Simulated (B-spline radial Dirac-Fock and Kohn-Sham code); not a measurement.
**An X-ray data sheet for Am⁷⁹⁺, step by step**

Aim: for the Am⁷⁹⁺ ion, compute its X-ray form factor and Compton profile, the binding energy of each subshell and how cheaper methods do for the levels.

Program: B-spline radial Dirac-Fock and Kohn-Sham code, version 2. Model: a free atom or ion on a radial basis; each step names its model. All values are calculated, but those marked as tabulated.

## 1. The system

Americium as Am⁷⁹⁺ in the configuration [Ne] 3s2 3p4.

```
nuclear charge     : 95
electrons          : 16
mass number        : 243
nuclear rms radius : 5.9048 fm
```

Outer shells as boxes (Hund's rule, for the drawing alone; heavy ions are jj-coupled, and the calculation averages over the configuration):

```
[Ne] core
3s [↑↓]
3p [↑↓][↑ ][↑ ]
```

## 2. Form factor and Compton profile

Model: Dirac-Fock average of configuration, finite nucleus; form factor of the spherical density, Waller-Hartree incoherent function, impulse-approximation Compton profiles.

The run's settings:

```ini
task = scatter
Z = 95
charge = 79
configuration = 1s2 2s2 2p6 3s2 3p4
mass_number = 243
rms_radius = 5.9048  # fm
s = [0.0, 0.09, 0.11, 0.13, 0.16, 0.19, 0.23, 0.28, 0.34, 0.42, 0.51, 0.62, 0.75, 0.91, 1.11, 1.35, 1.64, 1.99, 2.41, 2.93, 3.56, 4.32, 5.25]  # 1/A
pz = [0, 0.1, 0.15, 0.21, 0.31, 0.46, 0.67, 0.97, 1.4, 2.1, 3.0, 4.4, 6.5, 9.5, 14.0, 20.0, 30.0, 43.0, 63.0, 92.0, 140.0]  # a.u.
photon_energy = [1000, 2000, 10000, 17479.3, 20000, 30000, 50000, 100000]  # eV
```

From the run's result record (rounded, not every field):

```text
{
  "status": "converged",
  "form_factor [e]": [16.0, 15.991, 15.987, 15.982, 15.972, 15.961, 15.942, 15.915, 15.874, 15.809, 15.72, 15.589, 15.404, 15.137, 14.745, 14.205, 13.476, 12.531, 11.376, 10.026, 8.6289, 7.3475, 6.2659],
  "incoherent": [5.772e-11, 0.010695, 0.015971, 0.022296, 0.033746, 0.047538, 0.069548, 0.10282, 0.15106, 0.22917, 0.33521, 0.48959, 0.70452, 1.012, 1.4515, 2.0386, 2.798, 3.7307, 4.8007, 5.9793, 7.1631, 8.2933, 9.3796],
  "compton_total [1/a.u.]": [0.37376, 0.37374, 0.37372, 0.37369, 0.37362, 0.37345, 0.37311, 0.37241, 0.37095, 0.36746, 0.36101, 0.34689, 0.31787, 0.26682, 0.19261, 0.12828, 0.077262, 0.040773, 0.016611, 0.0061938, 0.0018365],
  "shells": ["1s1/2", "2s1/2", "2p1/2", "2p3/2", "3s1/2", "3p1/2", "3p3/2"],
  "occupation": [2.0, 2.0, 2.0, 4.0, 2.0, 1.3333, 2.6667],
  "mean_momentum [a.u.]": [118.63, 42.649, 54.913, 43.474, 22.784, 26.851, 23.547],
  "r2 [bohr^2]": 0.14854,
  "r_inverse [1/bohr]": 558.99,
  "r1 [bohr]": 1.2276,
  "coherent [b]": [170.23, 170.0, 163.03, 149.86, 144.49, 121.64, 82.822, 39.332],
  "incoherent_cross_section [b]": [0.0028426, 0.011294, 0.25968, 0.70314, 0.87722, 1.5887, 2.7411, 4.0783],
  "radial_jk": {
    "3p": {"j0": [1.0, 0.99877, 0.99816, 0.99743, 0.99611, 0.99451, 0.99197, 0.98812, 0.98252, 0.97345, 0.96108, 0.94298, 0.91759, 0.8809, 0.82768, 0.75519, 0.6592, 0.53841, 0.3979, 0.24704, 0.11445, 0.029603, 0.006636], "j2": [0.0, 0.00049342, 0.00073679, 0.0010286, 0.0015567, 0.0021929, 0.0032079, 0.0047421, 0.0069659, 0.010565, 0.015446, 0.022544, 0.032402, 0.046445, 0.066359, 0.092529, 0.12526, 0.16266, 0.19903, 0.22479, 0.22451, 0.18785, 0.11982], "r2": 0.02068, "r4": 0.00066159, "r6": 2.9113e-05}
  }
}
```

Form factor and incoherent function, every second point:

```
s (1/Å)  f (e)  f / N     S(s)
      0  16.00  1.000        0
  0.110  15.99  0.999  0.01597
  0.160  15.97  0.998  0.03375
  0.230  15.94  0.996  0.06955
  0.340  15.87  0.992   0.1511
  0.510  15.72  0.982   0.3352
  0.750  15.40  0.963   0.7045
   1.11  14.74  0.922    1.451
   1.64  13.48  0.842    2.798
   2.41  11.38  0.711    4.801
   3.56  8.629  0.539    7.163
   5.25  6.266  0.392    9.380
```

## 3. Binding energies

Model: Dirac-Fock average of configuration, Delta-SCF, finite nucleus, first-order Breit with its frequency dependence, self-energy and vacuum polarisation.

Settings, as recorded:

```ini
task = binding
```

From the run's result record (rounded, not every field):

```text
{
  "status": "converged",
  "shells": ["K", "L1", "L2", "L3", "M1", "M2,3"],
  "total_energy_parts [Ha]": [-22253.7758, 37.70471, -3.42782815, -1.05335977, 38.4191825, -9.58302372],
  "koopmans [eV]": [133342.0, 31130.6, 30347.0, 25757.2, 12372.2, 11259.9],
  "dirac_coulomb [eV]": [133303.0, 31122.7, 30336.1, "-", 12371.3, 11259.0],
  "gaunt [eV]": [-587.786, -71.6657, -117.124, "-", -18.3592, -21.9866],
  "retardation [eV]": [41.5987, 6.2058, 9.79911, "-", 2.23355, 3.4291],
  "breit_frequency [eV]": [13.7177, -0.910587, -0.822351, "-", -0.289857, 0.970913],
  "self_energy [eV]": [-390.347, -66.8283, -7.45269, "-", -17.9416, -2.51054],
  "vacuum_polarisation [eV]": [102.064, 16.8768, 2.29454, "-", 4.5128, 0.168142],
  "binding [eV]": [132483.0, 31006.4, 30222.8, "-", 12341.5, 11239.0],
  "mean_radius [bohr]": [0.01301, 0.0532395, 0.0429555, 0.0532402, 0.13189, 0.138298]
}
```

total_energy_parts: Dirac-Coulomb, Gaunt, retardation, frequency dependence, self-energy, vacuum polarisation. Blank entries are hole states that did not converge, or in which two open shells of one symmetry are about equally filled, where the average of configuration falls too low.

The binding energies by parts, in eV; the parts add up.

```
     level        -ε  relaxation    Breit      QED   binding
    K (1s)  133342.3      -39.02  -532.47  -288.28  132482.5
   L1 (2s)   31130.6       -7.84   -66.37   -49.95   31006.4
L2 (2p1/2)   30347.0      -10.96  -108.15    -5.16   30222.8
   M1 (3s)   12372.2       -0.90   -16.42   -13.43   12341.5
 M2,3 (3p)   11259.9       -0.94   -17.59    -2.34   11239.0
```

## 4. Dirac LDA, for comparison

Model: Dirac-Kohn-Sham LDA (Slater exchange, VWN correlation), finite nucleus, spherical and without spin polarisation.

The run's settings:

```ini
task = binding-ladder
method = lda,vwn
relativity = dirac
```

From the run's result record (rounded, not every field):

```text
{
  "status": "converged",
  "shells": ["K", "L1", "L2", "L3", "M1", "M2,3"],
  "minus_eigenvalue [eV]": [132426.0, 30794.7, 30097.7, 25520.9, 12263.6, 11177.7],
  "delta_scf [eV]": [133307.0, 31010.7, 30367.9, 25737.9, 12351.6, 11265.4],
  "total_energy [Ha]": -22246.1589,
  "dirac_fock_binding [eV]": [132483.0, 31006.4, 30222.8, "-", 12341.5, 11239.0]
}
```

Beside the Dirac-Fock ΔSCF result with Breit and QED, in eV:

```
level        -ε    miss      ΔSCF    miss  Dirac-Fock
    K  132426.4   -56.1  133307.4  +824.9    132482.5
   L1   30794.7  -211.7   31010.7    +4.3     31006.4
   L2   30097.7  -125.1   30367.9  +145.1     30222.8
   M1   12263.6   -77.9   12351.6   +10.1     12341.5
 M2,3   11177.7   -61.3   11265.4   +26.3     11239.0
```

## 5. non-relativistic HF, for comparison

Model: non-relativistic Hartree-Fock, average of configuration, point nucleus.

Recorded inputs:

```ini
task = binding-ladder
method = hf
relativity = nr
```

From the run's result record (rounded, not every field):

```text
{
  "status": "converged",
  "shells": ["1s", "2s", "2p", "3s", "3p"],
  "minus_eigenvalue [eV]": [115239.0, 25863.5, 25319.3, 10735.4, 10525.2],
  "delta_scf [eV]": [115213.0, 25858.2, "-", 10734.8, 10524.5],
  "total_energy [Ha]": -19653.0175
}
```

Blank entries are hole states that did not converge, or in which two open shells of one symmetry are about equally filled, where the average of configuration falls too low.

Beside the Dirac-Fock ΔSCF result with Breit and QED, in eV:

```
level        -ε      miss      ΔSCF      miss  Dirac-Fock
   1s  115238.5  -17244.0  115213.3  -17269.3    132482.5
   2s   25863.5   -5142.9   25858.2   -5148.2     31006.4
   3s   10735.4   -1606.1   10734.8   -1606.7     12341.5
   3p   10525.2    -713.8   10524.5    -714.6     11239.0
```

Spin-orbit partners are averaged with weights 2j + 1.

## 6. Methods side by side

| method | level | eigenvalue miss (%) | ΔSCF miss (%) | time |
| --- | --- | --- | --- | --- |
| Dirac LDA | K | -0.04 | +0.62 | 0.45 s |
| non-relativistic HF | 1s | -13.02 | -13.04 | 0.08 s |
| Dirac-Fock + Breit + QED | all | - | reference | 0.78 s |

Times cover the ground state and all hole states of a step, on one thread of a shared host; states solved in an earlier step are reused, and a first call can include compiling.

## 7. Results

```
                                  quantity                   value
          rms radius of the electron cloud             0.0964 bohr
                     form factor halves at                 3.9 1/Å
                   Compton profile at zero           0.3738 1/a.u.
              deepest level listed, K (1s)             132482.5 eV
                    least bound, M2,3 (3p)              11239.0 eV
     ionisation energy, NIST (theoretical)              10830.0 eV
           Dirac LDA, K: eigenvalue / ΔSCF  132426.4 / 133307.4 eV
non-relativistic HF, 1s: eigenvalue / ΔSCF  115238.5 / 115213.3 eV
```

**Reading.** f falls from 16 to half of that at s = 3.9 1/Å. For K (1s), relaxation takes off 39.0 eV, Breit terms shift it by -532.47 and QED by -288.28 eV. NIST's ionisation energy differs by -409.03 eV from the least binding energy; the calculation averages open shells over their j components and terms. Dirac LDA misses the K level by 0.0 % with its eigenvalue and by +0.6 % with ΔSCF. Breit and QED terms, which only the reference holds, shift this level by tenths of a per cent, so the eigenvalue's nearness can be cancellation. Non-relativistic HF misses the 1s level by -13.0 % with its eigenvalue and by -13.0 % with ΔSCF, as relativity is missing. The Hartree-Fock and Dirac-Fock values hold no electron correlation.
